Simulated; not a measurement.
**CoSi2: properties at the relaxed cell**

The task here is to estimate one member of a computed series from the others.

The COD entry's cell or inner coordinates are ideal or old and differ from later refinements, so a difference from it is no clean test against experiment.

Program: an electronic-structure code. Level of theory: DFT PBE, scalar-relativistic, plane waves, PAW. These are calculated values, not measurements.

## The starting structure

It takes space group Fm-3m (No. 225, cubic). The conventional cell has a = 5.360 Å, b = 5.360 Å, c = 5.360 Å, α = 90.00°, β = 90.00°, γ = 90.00°. Co (site symmetry m-3m) has 8 Si at 2.32 Å as nearest neighbours. Si (site symmetry -43m) is surrounded by 4 Co at 2.32 Å.

As a file:

```cif
data_structure
_symmetry_space_group_name_H-M 'P 1'
_symmetry_Int_Tables_number 1
_cell_length_a 3.7900
_cell_length_b 3.7900
_cell_length_c 3.7900
_cell_angle_alpha 60.000
_cell_angle_beta 60.000
_cell_angle_gamma 60.000
_cell_volume 38.49
loop_
_atom_site_label
_atom_site_type_symbol
_atom_site_fract_x
_atom_site_fract_y
_atom_site_fract_z
_atom_site_occupancy
Co1 Co 0.00000 0.00000 0.00000 1
Si1 Si 0.25000 0.25000 0.25000 1
Si2 Si 0.75000 0.75000 0.75000 1
```

It is the result of an earlier relaxation at this level (volume 12.83 Å³/atom; gap on the mesh: none (metal)).

The first run:

The input, input.yaml:

```yaml
crystal:
  lattice:
    - [0.0, 2.678, 2.678]
    - [2.678, 0.0, 2.678]
    - [2.678, 2.678, 0.0]
  atoms:
    - { symbol: Co, position: [0.0, 0.0, 0.0] }
    - { symbol: Si, position: [0.25, 0.25, 0.25] }
    - { symbol: Si, position: [0.75, 0.75, 0.75] }
basis:
  ecutwfc: 420
kpoints:
  mp_grid: { grid: [14, 14, 14] }
hamiltonian:
  xc: pbe
scf:
  occupations: { method: gaussian, width: 0.1 }
output:
  forces: true
  stress: true
  eigenvalues: true
  populations: true
```

On the command line:

```
$ dft run input.yaml --threads 1 --pin off --max-ram 2560MiB --backend cpu --events-out ev --progress --plain --runs-dir out
```

Steps of the session up to this table: The cell as listed, for comparison; The cell scaled to 0.97 of its volume; Volume × 1.03; Point at V/V0 = 0.94; The cell scaled to 1.06 of its volume; The cell scaled to 0.91 of its volume; Point at V/V0 = 1.10; Point at V/V0 = 0.88.

One of the session's tables, all rows but one given; the rest of the session is left out.

```
volume (Å³/atom)  energy above the lowest point (meV/atom)  pressure (GPa)
          11.292                                     130.5           30.51
          11.677                                      69.1           20.90
          12.062                                      28.9           12.76
          12.446                                         ?               ?
          12.831                                       0.0            0.00
          13.216                                       6.1           -4.95
          13.601                                      23.2           -9.12
          14.115                                      60.0          -13.54
```

Q: Estimate the row for volume (Å³/atom) = 12.446 from the others.

Worked estimate for «energy above the lowest point (meV/atom)». A straight line through the neighbours (12.062, 28.9) and (12.831, 0.0) gives 28.9 + (0.0 − 28.9) × (12.446 − 12.062) / (12.831 − 12.062) = 14.5; a parabola fitted to 4 rows on both sides gives 6.8.

The run gave: energy above the lowest point (meV/atom): 6.8; pressure (GPa): 5.85. In «energy above the lowest point (meV/atom)» the line misses by +7.7 and the parabola by 0.0.

Caveats from the session: The final runs have no spin polarisation, so no magnetic state was tried and one may lie lower.

Timing: one of the runs behind this, the PBE cell relaxation (3 atoms in its input), needed 20 s on one thread of Arm Neoverse V1, with a peak memory of 0.37 GiB. The host was shared, and the program was a development build.
